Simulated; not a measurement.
# HfH2 (singlet): wB97M-V, B2PLYP over a scan of the distance Hf1–H2, def2-SVP

How well do these functionals follow the top wave-function level for HfH2 (singlet) over a scan of the distance Hf1–H2?

The runs use an electronic-structure code, Gaussian basis; def2-SVP, all electrons in the functionals, frozen cores in the correlation of double hybrids and RPA.

Plan: wB97M-V, B2PLYP, at 1.506 Å; 1.747 Å; 1.912 Å; 2.148 Å; 2.303 Å; 2.644 Å; 3.068 Å; 3.530 Å; 4.173 Å; 5.073 Å; 6.398 Å.

40 further runs of the same task are left out: 22 for a known fault of the program, 15 that didn't finish, 3 set aside as unsound or not needed.

## (1) What is computed

The geometry derives from a PBE0/def2-TZVP stationary point (not a proven minimum). One bond is set to the value named and the two fragments are kept rigid. No spin-orbit coupling is included. Elements past krypton take def2 core potentials.

3 atoms, charge 0, spin multiplicity 1.

Atoms are counted from 1 here; the program's logs count them from 0.

Bond lengths: Hf1–H2 1.912 Å, Hf1–H3 1.912 Å. Angles: H2–Hf1–H3 180.0°.

No dispersion term is added; wB97M-V holds VV10 nonlocal correlation.

The geometry shown and the zero of energy belong to the point 1.912 Å. The yardstick, FCI, and other wave-function levels (R restricted, U unrestricted, valence and pair active spaces) come from earlier runs.

## (2) wB97M-V, 1.506 Å

Input file in.yaml:

```yaml
crystal:
  periodic: [false, false, false]
  atoms:
    - {symbol: Hf, position_ang: [0.000000, 0.000000, -0.135267]}
    - {symbol: H, position_ang: [0.000000, 0.000000, -1.641267]}
    - {symbol: H, position_ang: [0.000000, 0.000000, 1.776533]}
basis:
  gaussian: {orbitals: def2-SVP}
magnetization: {spin_polarized: true, initial_magnetization: 0}
hamiltonian: {xc: {name: wB97M-V}}
output: {orbitals: {seedname: orbitals}}
```

Started as:

```
$ dft run in.yaml --threads 1 --pin off --events-out ev --progress --plain --max-ram 2393MiB
```

What it wrote, cut to the lines that bear on the results:

```text
Functional definition: wB97M-V
  name "wB97M-V"
  cite "Mardirossian & Head-Gordon, J. Chem. Phys. 144, 214110 (2016) doi:10.1063/1.4952647"
  cite "Becke, J. Chem. Phys. 107, 8554 (1997) doi:10.1063/1.475007"
  cite "Vydrov & Van Voorhis, J. Chem. Phys. 133, 244103 (2010) doi:10.1063/1.3521275"
  # Of w^i u^j: cxij and so on, Table III.
[...]
  gx(w, u) = 1 - cx + cx01*u + cx10*w
  gss(w, u) = css00 + css04*u^4 + css10*w + css20*w^2 + css43*w^4*u^3
  gos(w, u) = cos00 + cos10*w + (cos20 + cos21*u)*w^2 + (cos60 + cos61*u)*w^6
[...]
      + integral(e_c_pw_mod_opposite_spin*gos(b97_w_opposite, b97_u_opposite)) + vv10(b, c)
433 factors; their error is unknown
126 factors; integrals over basis functions are off by at most 1.7e-4 eV
[...]
mean field -1330.68290539 eV, -48.9016948040 hartree, gradient 1.9e-5 eV, S^2 0.223641; 5 other end points of the search recorded, 0 dependent functions left out
reference -1330.68295058 eV, -48.9016964646 hartree; 7, 7 occupied and 35, 35 virtual orbitals, 433 factors
Total energy: -1330.68295058 eV, -48.9016964646 hartree
```

Run time: 10 s. Hardware: 1 thread of AMD EPYC 9R45, shared host; peak memory 0.26 GiB.

From the report: ⟨S²⟩ of the determinant 0.224 (pure singlet: 0.00).

## (3) wB97M-V, 1.747 Å

Input file in.yaml:

```yaml
crystal:
  periodic: [false, false, false]
  atoms:
    - {symbol: Hf, position_ang: [0.000000, 0.000000, -0.054933]}
    - {symbol: H, position_ang: [0.000000, 0.000000, -1.801933]}
    - {symbol: H, position_ang: [0.000000, 0.000000, 1.856867]}
basis:
  gaussian: {orbitals: def2-SVP}
magnetization: {spin_polarized: true, initial_magnetization: 0}
hamiltonian: {xc: {name: wB97M-V}}
output: {orbitals: {seedname: orbitals}}
```

Launched as before.

What it wrote, cut to the lines that bear on the results:

```text
Functional definition: wB97M-V
  name "wB97M-V"
  cite "Mardirossian & Head-Gordon, J. Chem. Phys. 144, 214110 (2016) doi:10.1063/1.4952647"
  cite "Becke, J. Chem. Phys. 107, 8554 (1997) doi:10.1063/1.475007"
  cite "Vydrov & Van Voorhis, J. Chem. Phys. 133, 244103 (2010) doi:10.1063/1.3521275"
  # Of w^i u^j: cxij and so on, Table III.
[...]
  gx(w, u) = 1 - cx + cx01*u + cx10*w
[...]
      + integral(e_c_pw_mod_opposite_spin*gos(b97_w_opposite, b97_u_opposite)) + vv10(b, c)
433 factors; their error is unknown
126 factors; integrals over basis functions are off by at most 2.1e-4 eV
[...]
mean field -1331.84575487 eV, -48.9444287342 hartree, gradient 2.2e-5 eV, S^2 0.359285; 6 other end points of the search recorded, 0 dependent functions left out
reference -1331.84580189 eV, -48.9444304620 hartree; 7, 7 occupied and 35, 35 virtual orbitals, 433 factors
Total energy: -1331.84580189 eV, -48.9444304620 hartree
```

Run time: 9.5 s. Hardware: 1 thread of AMD EPYC 9R45, shared host; peak memory 0.26 GiB.

From the report: ⟨S²⟩ of the determinant 0.359 (pure singlet: 0.00).

## (4) wB97M-V, 1.912 Å

Input file in.yaml:

```yaml
crystal:
  periodic: [false, false, false]
  atoms:
    - {symbol: Hf, position_ang: [0.000000, 0.000000, 0.000000]}
    - {symbol: H, position_ang: [0.000000, 0.000000, -1.911800]}
    - {symbol: H, position_ang: [0.000000, 0.000000, 1.911800]}
basis:
  gaussian: {orbitals: def2-SVP}
magnetization: {spin_polarized: true, initial_magnetization: 0}
hamiltonian: {xc: {name: wB97M-V}}
output: {orbitals: {seedname: orbitals}}
```

Same command.

What it wrote, cut to the lines that bear on the results:

```text
Functional definition: wB97M-V
  name "wB97M-V"
  cite "Mardirossian & Head-Gordon, J. Chem. Phys. 144, 214110 (2016) doi:10.1063/1.4952647"
  cite "Becke, J. Chem. Phys. 107, 8554 (1997) doi:10.1063/1.475007"
  cite "Vydrov & Van Voorhis, J. Chem. Phys. 133, 244103 (2010) doi:10.1063/1.3521275"
  # Of w^i u^j: cxij and so on, Table III.
[...]
  gx(w, u) = 1 - cx + cx01*u + cx10*w
[...]
      + integral(e_c_pw_mod_opposite_spin*gos(b97_w_opposite, b97_u_opposite)) + vv10(b, c)
433 factors; their error is unknown
126 factors; integrals over basis functions are off by at most 2.2e-4 eV
[...]
mean field -1332.01620490 eV, -48.9506926572 hartree, gradient 1.6e-5 eV, S^2 0.428237; 6 other end points of the search recorded, 0 dependent functions left out
reference -1332.01625263 eV, -48.9506944111 hartree; 7, 7 occupied and 35, 35 virtual orbitals, 433 factors
Total energy: -1332.01625263 eV, -48.9506944111 hartree
```

Run time: 9.5 s. Hardware: 1 thread of AMD EPYC 9R45, shared host; peak memory 0.27 GiB.

From the report: ⟨S²⟩ of the determinant 0.428 (pure singlet: 0.00).

## (5) wB97M-V, 2.148 Å

Input file in.yaml:

```yaml
crystal:
  periodic: [false, false, false]
  atoms:
    - {symbol: Hf, position_ang: [0.000000, 0.000000, 0.078733]}
    - {symbol: H, position_ang: [0.000000, 0.000000, -2.069267]}
    - {symbol: H, position_ang: [0.000000, 0.000000, 1.990533]}
basis:
  gaussian: {orbitals: def2-SVP}
magnetization: {spin_polarized: true, initial_magnetization: 0}
hamiltonian: {xc: {name: wB97M-V}}
output: {orbitals: {seedname: orbitals}}
```

The command is unchanged.

What it wrote, cut to the lines that bear on the results:

```text
Functional definition: wB97M-V
  name "wB97M-V"
  cite "Mardirossian & Head-Gordon, J. Chem. Phys. 144, 214110 (2016) doi:10.1063/1.4952647"
  cite "Becke, J. Chem. Phys. 107, 8554 (1997) doi:10.1063/1.475007"
  cite "Vydrov & Van Voorhis, J. Chem. Phys. 133, 244103 (2010) doi:10.1063/1.3521275"
  # Of w^i u^j: cxij and so on, Table III.
[...]
  gx(w, u) = 1 - cx + cx01*u + cx10*w
[...]
      + integral(e_c_pw_mod_opposite_spin*gos(b97_w_opposite, b97_u_opposite)) + vv10(b, c)
433 factors; their error is unknown
126 factors; integrals over basis functions are off by at most 2.3e-4 eV
[...]
mean field -1331.84503155 eV, -48.9444021524 hartree, gradient 1.7e-5 eV, S^2 0.501585; 7 other end points of the search recorded, 0 dependent functions left out
reference -1331.84507994 eV, -48.9444039308 hartree; 7, 7 occupied and 35, 35 virtual orbitals, 433 factors
Total energy: -1331.84507994 eV, -48.9444039308 hartree
```

It took 9 s on 1 thread of AMD EPYC 9R45, shared host; peak memory 0.26 GiB.

From the report: ⟨S²⟩ of the determinant 0.502 (pure singlet: 0.00). The determinant is far from a pure spin state, so its energy mixes those of several spin states (harmless only where they are near-degenerate, as at dissociation).

From 1.912 Å: +16.5 kJ/mol.

## (6) wB97M-V, 2.303 Å

Input file in.yaml:

```yaml
crystal:
  periodic: [false, false, false]
  atoms:
    - {symbol: Hf, position_ang: [0.000000, 0.000000, 0.130400]}
    - {symbol: H, position_ang: [0.000000, 0.000000, -2.172600]}
    - {symbol: H, position_ang: [0.000000, 0.000000, 2.042200]}
basis:
  gaussian: {orbitals: def2-SVP}
magnetization: {spin_polarized: true, initial_magnetization: 0}
hamiltonian: {xc: {name: wB97M-V}}
output: {orbitals: {seedname: orbitals}}
```

The command is unchanged.

What it wrote, cut to the lines that bear on the results:

```text
Functional definition: wB97M-V
  name "wB97M-V"
  cite "Mardirossian & Head-Gordon, J. Chem. Phys. 144, 214110 (2016) doi:10.1063/1.4952647"
  cite "Becke, J. Chem. Phys. 107, 8554 (1997) doi:10.1063/1.475007"
  cite "Vydrov & Van Voorhis, J. Chem. Phys. 133, 244103 (2010) doi:10.1063/1.3521275"
  # Of w^i u^j: cxij and so on, Table III.
[...]
  gx(w, u) = 1 - cx + cx01*u + cx10*w
[...]
      + integral(e_c_pw_mod_opposite_spin*gos(b97_w_opposite, b97_u_opposite)) + vv10(b, c)
433 factors; their error is unknown
126 factors; integrals over basis functions are off by at most 2.3e-4 eV
[...]
mean field -1331.60160587 eV, -48.9354564238 hartree, gradient 3.6e-5 eV, S^2 0.537767; 8 other end points of the search recorded, 0 dependent functions left out
reference -1331.60165465 eV, -48.9354582163 hartree; 7, 7 occupied and 35, 35 virtual orbitals, 433 factors
Total energy: -1331.60165465 eV, -48.9354582163 hartree
```

It took 11 s on 1 thread of AMD EPYC 9R45, shared host; peak memory 0.27 GiB.

From the report: ⟨S²⟩ of the determinant 0.538 (pure singlet: 0.00). The determinant is far from a pure spin state, so its energy mixes those of several spin states (harmless only where they are near-degenerate, as at dissociation).

From 1.912 Å: +40.0 kJ/mol.

## (7) wB97M-V, 2.644 Å

Input file in.yaml:

```yaml
crystal:
  periodic: [false, false, false]
  atoms:
    - {symbol: Hf, position_ang: [0.000000, 0.000000, 0.244067]}
    - {symbol: H, position_ang: [0.000000, 0.000000, -2.399933]}
    - {symbol: H, position_ang: [0.000000, 0.000000, 2.155867]}
basis:
  gaussian: {orbitals: def2-SVP}
magnetization: {spin_polarized: true, initial_magnetization: 0}
hamiltonian: {xc: {name: wB97M-V}}
output: {forces: true, orbitals: {seedname: orbitals}}
```

Launched as before.

What it wrote:

```text
Functional definition: wB97M-V
  name "wB97M-V"
  cite "Mardirossian & Head-Gordon, J. Chem. Phys. 144, 214110 (2016) doi:10.1063/1.4952647"
  cite "Becke, J. Chem. Phys. 107, 8554 (1997) doi:10.1063/1.475007"
  cite "Vydrov & Van Voorhis, J. Chem. Phys. 133, 244103 (2010) doi:10.1063/1.3521275"
  # Of w^i u^j: cxij and so on, Table III.
  parameter omega = 0.3/bohr
  parameter cx = 0.15
  parameter cx01 = 1.007
  parameter cx10 = 0.259
  parameter css00 = 0.443
  parameter css04 = -1.437
  parameter css10 = -4.535
  parameter css20 = -3.390
  parameter css43 = 4.278
  parameter cos00 = 1.000
  parameter cos10 = 1.358
  parameter cos20 = 2.924
  parameter cos21 = -8.812
  parameter cos60 = -1.390
  parameter cos61 = 9.142
  parameter b = 6.0
  parameter c = 0.01
  gx(w, u) = 1 - cx + cx01*u + cx10*w
  gss(w, u) = css00 + css04*u^4 + css10*w + css20*w^2 + css43*w^4*u^3
  gos(w, u) = cos00 + cos10*w + (cos20 + cos21*u)*w^2 + (cos60 + cos61*u)*w^6
  exchange = spin_sum(e_x_unif_sr(omega)*gx(b97_w, b97_u_x)) + cx*exact_x_sr(omega) + exact_x_lr(omega)
  correlation = spin_sum(e_c_pw_mod_same_spin*gss(b97_w, b97_u_same))
      + integral(e_c_pw_mod_opposite_spin*gos(b97_w_opposite, b97_u_opposite)) + vv10(b, c)
428 factors; integrals over basis functions are off by at most 1.2e-3 eV
126 factors; integrals over basis functions are off by at most 2.3e-4 eV
mean field evaluation 1: about -1328.4965 eV, gradient 1.3e1 eV
mean field evaluation 2: about -1330.4439 eV, gradient 6.8e0 eV
mean field evaluation 4: about -1330.8152 eV, gradient 3.8e-1 eV
mean field evaluation 8: about -1330.8141 eV, gradient 1.2e-2 eV
mean field evaluation 16: about -1330.8142 eV, gradient 6.0e-5 eV
mean field evaluation 32: about -1330.9360 eV, gradient 8.3e-6 eV
mean field -1330.93602454 eV, -48.9109967611 hartree, gradient 8.1e-6 eV, S^2 0.596671; 9 other end points of the search recorded, 0 dependent functions left out
the calculation of the forces begins
reference -1330.93607417 eV, -48.9109985847 hartree; 7, 7 occupied and 35, 35 virtual orbitals, 428 factors
Total energy: -1330.93607417 eV, -48.9109985847 hartree
Atom 0 at     0.000000     0.000000     0.244067 Å, force     0.000000     0.000000    -1.428104 eV/Å
Atom 1 at     0.000000     0.000000    -2.399933 Å, force    -0.000000    -0.000000     2.046269 eV/Å
Atom 2 at     0.000000     0.000000     2.155867 Å, force    -0.000000     0.000000    -0.618165 eV/Å
Dipole moment:     0.000000    -0.000000     0.578798 e Å
```

Wall time 7.5 s (1 thread of AMD EPYC 9R45, shared host); peak memory 0.26 GiB.

From the report: ⟨S²⟩ of the determinant 0.597 (pure singlet: 0.00). The determinant is far from a pure spin state, so its energy mixes those of several spin states (harmless only where they are near-degenerate, as at dissociation).

From 1.912 Å: +104.2 kJ/mol.

## (8) wB97M-V, 3.068 Å

Input file in.yaml:

```yaml
crystal:
  periodic: [false, false, false]
  atoms:
    - {symbol: Hf, position_ang: [0.000000, 0.000000, 0.385400]}
    - {symbol: H, position_ang: [0.000000, 0.000000, -2.682600]}
    - {symbol: H, position_ang: [0.000000, 0.000000, 2.297200]}
basis:
  gaussian: {orbitals: def2-SVP}
magnetization: {spin_polarized: true, initial_magnetization: 0}
hamiltonian: {xc: {name: wB97M-V}}
output: {orbitals: {seedname: orbitals}}
```

Launched as before.

What it wrote, cut to the lines that bear on the results:

```text
Functional definition: wB97M-V
  name "wB97M-V"
  cite "Mardirossian & Head-Gordon, J. Chem. Phys. 144, 214110 (2016) doi:10.1063/1.4952647"
  cite "Becke, J. Chem. Phys. 107, 8554 (1997) doi:10.1063/1.475007"
  cite "Vydrov & Van Voorhis, J. Chem. Phys. 133, 244103 (2010) doi:10.1063/1.3521275"
  # Of w^i u^j: cxij and so on, Table III.
[...]
  gx(w, u) = 1 - cx + cx01*u + cx10*w
[...]
      + integral(e_c_pw_mod_opposite_spin*gos(b97_w_opposite, b97_u_opposite)) + vv10(b, c)
433 factors; their error is unknown
126 factors; integrals over basis functions are off by at most 2.3e-4 eV
[...]
mean field -1330.08440506 eV, -48.8797003224 hartree, gradient 2.2e-5 eV, S^2 0.649387; 9 other end points of the search recorded, 0 dependent functions left out
reference -1330.08445574 eV, -48.8797021850 hartree; 7, 7 occupied and 35, 35 virtual orbitals, 433 factors
Total energy: -1330.08445574 eV, -48.8797021850 hartree
```

Wall time 12 s (1 thread of AMD EPYC 9R45, shared host); peak memory 0.27 GiB.

From the report: ⟨S²⟩ of the determinant 0.649 (pure singlet: 0.00). The determinant is far from a pure spin state, so its energy mixes those of several spin states (harmless only where they are near-degenerate, as at dissociation).

From 1.912 Å: +186.4 kJ/mol.

(Part 1 of 3 ends here.)
